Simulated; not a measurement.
# CH4N2Sn: one molecule under many settings, part 2 of 2

Gaussian basis; the settings change from run to run. Earlier steps stand in the parts before.

## Step 6: wB97M-V/def2-mTZVP

Options: atoms shaken by 0.15 Å, density fitting with def2-universal-jkfit.

in.yaml

```yaml
crystal:
  periodic: [false, false, false]
  atoms:
    - {symbol: N, position_ang: [0.482086, 1.983074, -1.385889]}
    - {symbol: C, position_ang: [0.406666, 1.154020, -0.331991]}
    - {symbol: N, position_ang: [0.563105, 0.246854, -0.090257]}
    - {symbol: Sn, position_ang: [-1.030696, -1.528671, -0.184617]}
    - {symbol: H, position_ang: [-0.237826, 3.058426, -0.700950]}
    - {symbol: H, position_ang: [1.146762, -0.040807, 0.864465]}
    - {symbol: H, position_ang: [0.239484, -2.748399, -0.125773]}
    - {symbol: H, position_ang: [-1.366311, -1.718171, 1.654521]}
basis:
  gaussian: {orbitals: def2-mTZVP, fitting: {mean_field: def2-universal-jkfit}}
hamiltonian: {xc: {name: wB97M-V}}
output: {forces: true}
```

Run with:

```
$ dft run in.yaml --threads 2 --pin off --events-out ev --progress --plain --max-ram 4352MiB
```

Standard output:

```text
Functional definition: wB97M-V
  name "wB97M-V"
  cite "Mardirossian & Head-Gordon, J. Chem. Phys. 144, 214110 (2016) doi:10.1063/1.4952647"
  cite "Becke, J. Chem. Phys. 107, 8554 (1997) doi:10.1063/1.475007"
  cite "Vydrov & Van Voorhis, J. Chem. Phys. 133, 244103 (2010) doi:10.1063/1.3521275"
  # Of w^i u^j: cxij and so on, Table III.
  parameter omega = 0.3/bohr
  parameter cx = 0.15
  parameter cx01 = 1.007
  parameter cx10 = 0.259
  parameter css00 = 0.443
  parameter css04 = -1.437
  parameter css10 = -4.535
  parameter css20 = -3.390
  parameter css43 = 4.278
  parameter cos00 = 1.000
  parameter cos10 = 1.358
  parameter cos20 = 2.924
  parameter cos21 = -8.812
  parameter cos60 = -1.390
  parameter cos61 = 9.142
  parameter b = 6.0
  parameter c = 0.01
  gx(w, u) = 1 - cx + cx01*u + cx10*w
  gss(w, u) = css00 + css04*u^4 + css10*w + css20*w^2 + css43*w^4*u^3
  gos(w, u) = cos00 + cos10*w + (cos20 + cos21*u)*w^2 + (cos60 + cos61*u)*w^6
  exchange = spin_sum(e_x_unif_sr(omega)*gx(b97_w, b97_u_x)) + cx*exact_x_sr(omega) + exact_x_lr(omega)
  correlation = spin_sum(e_c_pw_mod_same_spin*gss(b97_w, b97_u_same))
      + integral(e_c_pw_mod_opposite_spin*gos(b97_w_opposite, b97_u_opposite)) + vv10(b, c)
519 factors; integrals over basis functions are off by at most 8.3e-1 eV
519 factors; integrals over basis functions are off by at most 7.7e-7 eV
mean field evaluation 1: about -9894.8685 eV, gradient 5.3e1 eV
mean field evaluation 2: about -9894.6521 eV, gradient 5.4e1 eV
mean field evaluation 4: about -9900.7172 eV, gradient 4.0e0 eV
mean field evaluation 8: about -9900.7614 eV, gradient 1.4e-1 eV
mean field evaluation 16: about -9900.7617 eV, gradient 2.0e-4 eV
mean field -9900.76172601 eV, -363.8462824535 hartree, gradient 1.9e-5 eV, S^2 0.000000; 0 other end points of the search recorded, 0 dependent functions left out
the calculation of the forces begins
reference -9900.76178490 eV, -363.8462846176 hartree; 23, 23 occupied and 82, 82 virtual orbitals, 519 factors
Total energy: -9900.76178490 eV, -363.8462846176 hartree
Atom 0 at     0.482086     1.983074    -1.385889 Å, force    -3.555293     3.925666     6.367885 eV/Å
Atom 1 at     0.406666     1.154020    -0.331991 Å, force    -7.074299    54.157570   -22.265531 eV/Å
Atom 2 at     0.563105     0.246854    -0.090257 Å, force    10.474793   -54.297401    22.356735 eV/Å
Atom 3 at    -1.030696    -1.528671    -0.184617 Å, force    -1.339496    -1.054324     0.216439 eV/Å
Atom 4 at    -0.237826     3.058426    -0.700950 Å, force     2.271805    -3.395484    -2.791861 eV/Å
Atom 5 at     1.146762    -0.040807     0.864465 Å, force    -1.481625     0.188089    -3.195636 eV/Å
Atom 6 at     0.239484    -2.748399    -0.125773 Å, force     0.217737     0.119867     0.100303 eV/Å
Atom 7 at    -1.366311    -1.718171     1.654521 Å, force     0.486377     0.356017    -0.788334 eV/Å
Dipole moment:     0.280225     0.304921     0.517478 e Å
```

It took 8 s on 2 threads of Arm Neoverse V1, shared host; peak memory 0.27 GiB.

Largest force 59.647 eV/Å, dipole 3.18 D.

## Step 7: B3LYP5/def2-TZVPP

Set apart from the defaults: charge +1, multiplicity 2, relativity set to none, the search for lower states set to light.

in.yaml

```yaml
crystal:
  periodic: [false, false, false]
  atoms:
    - {symbol: N, position_ang: [0.367993, 2.115658, -1.162125]}
    - {symbol: C, position_ang: [0.405500, 1.142505, -0.455862]}
    - {symbol: N, position_ang: [0.434848, 0.055302, 0.114011]}
    - {symbol: Sn, position_ang: [-1.179665, -1.753252, -0.091702]}
    - {symbol: H, position_ang: [-0.144634, 2.949910, -0.913763]}
    - {symbol: H, position_ang: [1.159820, -0.128608, 0.795865]}
    - {symbol: H, position_ang: [0.264891, -2.785603, -0.026231]}
    - {symbol: H, position_ang: [-1.216552, -1.653212, 1.684009]}
basis:
  gaussian: {orbitals: def2-TZVPP}
total_charge: 1
magnetization: {spin_polarized: true, initial_magnetization: 1}
hamiltonian: {xc: {name: B3LYP5}, pseudopotentials: {relativity: none}}
scf: {lower_state_search: light}
output: {forces: true}
```

Same command.

Standard output:

```text
Functional definition: B3LYP5
  name "B3LYP5"
  cite "Stephens, Devlin, Chabalowski & Frisch, J. Phys. Chem. 98, 11623 (1994) doi:10.1021/j100096a001"
  cite "Becke, Phys. Rev. A 38, 3098 (1988) doi:10.1103/PhysRevA.38.3098"
  cite "Lee, Yang & Parr, Phys. Rev. B 37, 785 (1988) doi:10.1103/PhysRevB.37.785"
  cite "Vosko, Wilk & Nusair, Can. J. Phys. 58, 1200 (1980) doi:10.1139/p80-159"
  parameter a0 = 0.2
  parameter ax = 0.72
  parameter ac = 0.81
  exchange = (1 - a0 - ax)*slater_x + ax*b88_x + a0*exact_x
  correlation = (1 - ac)*vwn5_c + ac*lyp_c
1158 factors; their error is unknown
mean field evaluation 1: about -9870.7872 eV, gradient 7.4e1 eV
mean field evaluation 2: about -9527.5673 eV, gradient 1.9e2 eV
mean field evaluation 4: about -9899.8597 eV, gradient 2.8e1 eV
mean field evaluation 8: about -9903.5446 eV, gradient 3.3e-1 eV
mean field evaluation 16: about -9903.6176 eV, gradient 2.8e-3 eV
mean field -9903.61758719 eV, -363.9512334161 hartree, gradient 8.2e-5 eV, S^2 0.755785; 0 other end points of the search recorded, 0 dependent functions left out
the calculation of the forces begins
reference -9903.61784667 eV, -363.9512429519 hartree; 23, 22 occupied and 176, 177 virtual orbitals, 1158 factors
Total energy: -9903.61784667 eV, -363.9512429519 hartree
Atom 0 at     0.367993     2.115658    -1.162125 Å, force    -0.037223    -0.802444     0.633167 eV/Å
Atom 1 at     0.405500     1.142505    -0.455862 Å, force    -0.001178     1.715435    -1.077763 eV/Å
Atom 2 at     0.434848     0.055302     0.114011 Å, force    -0.638436    -1.418985     0.218634 eV/Å
Atom 3 at    -1.179665    -1.753252    -0.091702 Å, force     1.682757     0.054005     1.369923 eV/Å
Atom 4 at    -0.144634     2.949910    -0.913763 Å, force     0.023112     0.297453    -0.118076 eV/Å
Atom 5 at     1.159820    -0.128608     0.795865 Å, force     0.162324     0.010778     0.091858 eV/Å
Atom 6 at     0.264891    -2.785603    -0.026231 Å, force    -0.390828    -0.081284    -0.790773 eV/Å
Atom 7 at    -1.216552    -1.653212     1.684009 Å, force    -0.800528     0.225042    -0.326971 eV/Å
Dipole moment:     0.004766     0.443685     0.147651 e Å
```

It took 8 s on 2 threads of Arm Neoverse V1, shared host; peak memory 0.51 GiB.

Largest force 2.171 eV/Å, ⟨S²⟩ 0.756.

## Step 8: CAM-B3LYP/def2-TZVPD

Options: multiplicity 3, high accuracy, the search for lower states set to light.

in.yaml: that of step 7 with these lines changed.

```diff
@@ -12,6 +12,6 @@
 basis:
-  gaussian: {orbitals: def2-TZVPP}
-total_charge: 1
-magnetization: {spin_polarized: true, initial_magnetization: 1}
-hamiltonian: {xc: {name: B3LYP5}, pseudopotentials: {relativity: none}}
+  gaussian: {orbitals: def2-TZVPD}
+magnetization: {spin_polarized: true, initial_magnetization: 2}
+hamiltonian: {xc: {name: CAM-B3LYP}}
+accuracy: high
 scf: {lower_state_search: light}
```

Same command.

Standard output:

```text
Functional definition: CAM-B3LYP
  name "CAM-B3LYP"
  cite "Yanai, Tew & Handy, Chem. Phys. Lett. 393, 51 (2004) doi:10.1016/j.cplett.2004.06.011"
  cite "Iikura, Tsuneda, Yanai & Hirao, J. Chem. Phys. 115, 3540 (2001) doi:10.1063/1.1383587"
  cite "Becke, Phys. Rev. A 38, 3098 (1988) doi:10.1103/PhysRevA.38.3098"
  cite "Lee, Yang & Parr, Phys. Rev. B 37, 785 (1988) doi:10.1103/PhysRevB.37.785"
  cite "Vosko, Wilk & Nusair, Can. J. Phys. 58, 1200 (1980) doi:10.1139/p80-159"
  parameter alpha = 0.19
  parameter beta = 0.46
  parameter omega = 0.33/bohr
  parameter ac = 0.81
  # Exact exchange under (alpha + beta erf(omega r))/r, Becke's under what is left of 1/r.
  exchange = (1 - alpha - beta)*b88_x + beta*b88_x_sr(omega) + alpha*exact_x + beta*exact_x_lr(omega)
  correlation = (1 - ac)*vwn5_c + ac*lyp_c
3551 factors; integrals over basis functions are off by at most 3.3e-9 eV
699 factors; integrals over basis functions are off by at most 1.7e-9 eV
mean field evaluation 1: about -9898.6756 eV, gradient 4.5e1 eV
mean field evaluation 2: about -9870.7449 eV, gradient 7.7e1 eV
mean field evaluation 4: about -9907.8681 eV, gradient 1.1e1 eV
mean field evaluation 8: about -9908.6159 eV, gradient 6.2e-1 eV
mean field evaluation 16: about -9908.6488 eV, gradient 2.1e-2 eV
mean field evaluation 32: about -9908.6488 eV, gradient 2.8e-6 eV
mean field -9908.64878726 eV, -364.1361266083 hartree, gradient 9.7e-8 eV, S^2 2.005466; 0 other end points of the search recorded, 0 dependent functions left out
the calculation of the forces begins
reference -9908.64880762 eV, -364.1361273567 hartree; 24, 22 occupied and 179, 181 virtual orbitals, 3551 factors
Total energy: -9908.64880762 eV, -364.1361273567 hartree
Atom 0 at     0.367993     2.115658    -1.162125 Å, force    -0.360930     0.177789    -0.297498 eV/Å
Atom 1 at     0.405500     1.142505    -0.455862 Å, force     0.738045    -0.215104     0.622287 eV/Å
Atom 2 at     0.434848     0.055302     0.114011 Å, force     0.631981     1.231607    -0.153369 eV/Å
Atom 3 at    -1.179665    -1.753252    -0.091702 Å, force     0.024189    -1.854254     1.222432 eV/Å
Atom 4 at    -0.144634     2.949910    -0.913763 Å, force     0.017878    -0.027607    -0.035716 eV/Å
Atom 5 at     1.159820    -0.128608     0.795865 Å, force    -0.036979    -0.006098    -0.021119 eV/Å
Atom 6 at     0.264891    -2.785603    -0.026231 Å, force    -0.389662     0.265528    -0.793648 eV/Å
Atom 7 at    -1.216552    -1.653212     1.684009 Å, force    -0.624522     0.428139    -0.543370 eV/Å
Dipole moment:     0.231397     0.760976     0.112448 e Å
```

Run time: 41 s. Hardware: 2 threads of Arm Neoverse V1, shared host; peak memory 1.7 GiB.

Largest force 2.221 eV/Å, dipole 3.86 D, ⟨S²⟩ 2.005.

## Step 9: r2SCANh/def2-SVP

Options: atoms shaken by 0.03 Å.

in.yaml

```yaml
crystal:
  periodic: [false, false, false]
  atoms:
    - {symbol: N, position_ang: [0.371402, 2.119668, -1.169124]}
    - {symbol: C, position_ang: [0.385117, 1.126736, -0.491289]}
    - {symbol: N, position_ang: [0.397584, 0.079499, 0.112434]}
    - {symbol: Sn, position_ang: [-1.166631, -1.812137, -0.089055]}
    - {symbol: H, position_ang: [-0.100754, 3.007735, -0.900065]}
    - {symbol: H, position_ang: [1.197822, -0.106081, 0.800922]}
    - {symbol: H, position_ang: [0.270559, -2.771852, -0.031396]}
    - {symbol: H, position_ang: [-1.250733, -1.691973, 1.653033]}
basis:
  gaussian: {orbitals: def2-SVP}
hamiltonian: {xc: {name: r2SCANh}}
```

Same command.

Standard output:

```text
Functional definition: r2SCANh
  name "r2SCANh"
  cite "Bursch, Neugebauer, Ehlert & Grimme, J. Chem. Phys. 156, 134105 (2022) doi:10.1063/5.0086040"
  cite "Furness, Kaplan, Ning, Perdew & Sun, J. Phys. Chem. Lett. 11, 8208 (2020) doi:10.1021/acs.jpclett.0c02405"
  cite "Furness, Kaplan, Ning, Perdew & Sun, J. Phys. Chem. Lett. 11, 9248 (2020) doi:10.1021/acs.jpclett.0c03077"
  parent r2scan
  parameter a = 0.1
  parameter k0 = 0.174
  parameter k1 = 0.065
  parameter a1 = 4.9479
  exchange = (1 - a)*r2scan_x(k0 = k0, k1 = k1, a1 = a1) + a*exact_x
  correlation = r2scan_c
978 factors; integrals over basis functions are off by at most 8.9e-4 eV
mean field evaluation 1: about -9903.1543 eV, gradient 4.8e1 eV
mean field evaluation 2: about -9899.2726 eV, gradient 6.3e1 eV
mean field evaluation 4: about -9907.9269 eV, gradient 3.4e0 eV
mean field evaluation 8: about -9908.0280 eV, gradient 5.3e-1 eV
mean field evaluation 16: about -9908.0287 eV, gradient 5.9e-5 eV
mean field -9908.02873100 eV, -364.1133399611 hartree, gradient 5.9e-5 eV, S^2 0.000000; 0 other end points of the search recorded, 0 dependent functions left out
reference -9908.02874079 eV, -364.1133403209 hartree; 23, 23 occupied and 65, 65 virtual orbitals, 978 factors
Total energy: -9908.02874079 eV, -364.1133403209 hartree
```

It took 2.7 s on 2 threads of Arm Neoverse V1, shared host.

## Step 10: The runs in one table

```csv
level,charge,multiplicity,geometry,functions,energy (eV),time
B3LYP5/def2-SVPD,0,3,relaxed,124,-9903.971,7.5 s
B3LYP/def2-TZVPD,-1,2,relaxed,203,-9916.338,23 s
PBE-QIDH/def2-mTZVP,0,1,shaken,105,-9899.460,2.9 s
revPBE/x2c-TZVPPall,0,1,relaxed,209,-172154.007,2.4 s
wB97M-V/def2-mTZVP,0,1,shaken,105,-9900.762,8 s
B3LYP5/def2-TZVPP,1,2,relaxed,199,-9903.618,8 s
CAM-B3LYP/def2-TZVPD,0,3,relaxed,203,-9908.649,41 s
r2SCANh/def2-SVP,0,1,shaken,88,-9908.029,2.7 s
```

## Step 11: Results

What follows sums up all 2 parts.

| quantity | value |
| --- | --- |
| runs | 8 |
| quickest | revPBE/x2c-TZVPPall, 2.4 s |
| slowest | CAM-B3LYP/def2-TZVPD, 41 s |

In words: The runs differ in state or geometry as well as level, so their energies can't be set against each other. CAM-B3LYP/def2-TZVPD took 17 times as long as revPBE/x2c-TZVPPall. The jobs differ in tasks and options as well as level. At the PBE0-D4/def2-TZVP geometry and in the same state, runs without warnings or point charges leave forces up to 1.20 eV/Å (revPBE/x2c-TZVPPall), against 59.6 eV/Å where the atoms were moved.
